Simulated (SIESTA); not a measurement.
NbAu2:

```
Au Nb
1.0
     4.61000    0.00000    0.00000
    -2.30500    3.99238    0.00000
     0.00000    0.00000    2.72000
Au Nb
2 1
Direct
  0.66667 0.33333 0.50000
  0.33333 0.66667 0.50000
  0.00000 0.00000 0.00000
```

| Item | Value |
| --- | --- |
| Program | SIESTA 5.4.2 |
| Task | single point |
| Functional | PBEsol |
| Potentials or basis | PseudoDojo 0.4 standard (PBEsol files) |
| Basis | DZP (energy shift 0.003 Ry; two zetas on semicore shells) |
| Grid cutoff | 800 Ry |
| Energy shift | 0.003 Ry |
| k mesh | 7 × 7 × 10 |
| Occupations | fermi-dirac, width 0.05 eV |
| Spin | no spin polarisation |

On this cell: pressure 2.3 GPa; largest force under 0.003 eV/Å; band gap on the k mesh none (metal or under the smearing width).

The same run follows on a disturbed copy (atoms moved at random, drawn with an rms of 0.05 Å):

```xyz
3
Lattice="4.6100 0.0000 0.0000 -2.3050 3.9924 0.0000 0.0000 0.0000 2.7200" Properties=species:S:1:pos:R:3 pbc="T T T"
Au    2.2998    1.3918    1.3788
Au   -0.0009    2.6666    1.3772
Nb    0.0233    0.0114    0.0349
```

Task: What does the disturbed cell give?

Result: The energy (extrapolated to zero smearing) moves by +8.4 meV/atom; pressure 2.5 GPa; largest force 0.797 eV/Å; band gap on the k mesh none (metal or under the smearing width).

Forces on the atoms (eV/Å):
```
Au   0.153 -0.781  0.035
Au   0.038  0.600  0.036
Nb  -0.191  0.181 -0.072
```

Stress tensor (GPa, compression positive):
```
 4.56 -0.18  0.03
-0.18  0.84 -0.03
 0.03 -0.03  2.25
```

Caveats: short orbitals over semicore shells can move pressures by several GPa; the basis of atomic orbitals isn't converged, which shifts pressures, moduli and gaps.

Timing: two timed runs behind this (PBEsol single point; inputs of 3 atoms) took 85 s of wall time each, on one thread of Arm Neoverse V2. Launch command: `siesta NbAu2.fdf > NbAu2.out 2>&1`. The hosts were shared, so the times are rough.
